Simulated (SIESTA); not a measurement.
CdPbS2 under changes of volume

One of the cells (24.251 Å³/atom); the others are scaled copies at fixed shape and fractional positions:

```
CELL_PARAMETERS angstrom
4.09158 0.00000 0.00000
0.00000 4.09158 0.00000
0.00000 0.00000 5.79443
ATOMIC_POSITIONS crystal
Pb 0.50000 0.50000 0.50000
Cd 0.00000 0.00000 0.00000
S 0.50000 0.50000 0.00000
S 0.00000 0.00000 0.50000
```

The cell comes from a database or a generator and needn't be the stable form of this composition.

```yaml
Program: SIESTA 5.4.2
Functional: LDA
Potentials_or_basis: PseudoDojo 0.4 standard (LDA files)
Basis: DZP (energy shift 0.003 Ry; two zetas on semicore shells)
Grid_cutoff: 800 Ry
Energy_shift: 0.003 Ry
k_mesh: 7 × 7 × 5
Occupations: fermi-dirac, width 0.05 eV
Spin: no spin polarisation
```

| volume (Å³/atom) | energy over the lowest point (meV/atom) | pressure (GPa) |
| --- | --- | --- |
| 22.796 | 0.00 | -1.6 |
| 23.281 | 6.81 | -2.9 |
| 23.766 | 17.38 | -4.1 |
| 24.251 | 31.33 | -5.1 |
| 24.736 | ? | ? |
| 25.221 | 67.90 | -6.9 |
| 25.706 | 89.87 | -7.6 |

**Question.** What does the run at 24.736 Å³/atom give?

**Answer.** Energy over the lowest point 48.30 meV/atom; pressure -6.1 GPa.

Worked out: A Birch-Murnaghan fit of order 3 (a polynomial in V^(-2/3)) to the other rows has its minimum at 22.29 Å³/atom, just outside them, with B0 = V·E''(V) = 73 GPa and B' = 4.4 at fixed shape and positions, which overstates the stiffness. It gives 48.28 meV/atom at 24.736 Å³/atom, against the run's 48.30, and -dE/dV = -6.1 GPa, against -6.1.

Energies are extrapolated to zero smearing.

Caveats: the basis of atomic orbitals isn't converged, which shifts pressures, moduli and gaps.

Cost: 7 timed runs behind this (LDA single point; inputs of 4 atoms) needed 61 to 66 s of wall time each (median 64 s), on one thread of Intel Xeon 6975P-C (Granite Rapids). Launch command of the longest: `siesta < CdPbS2.fdf > CdPbS2.out 2>&1`. The hosts were shared with other jobs, which can slow a run.
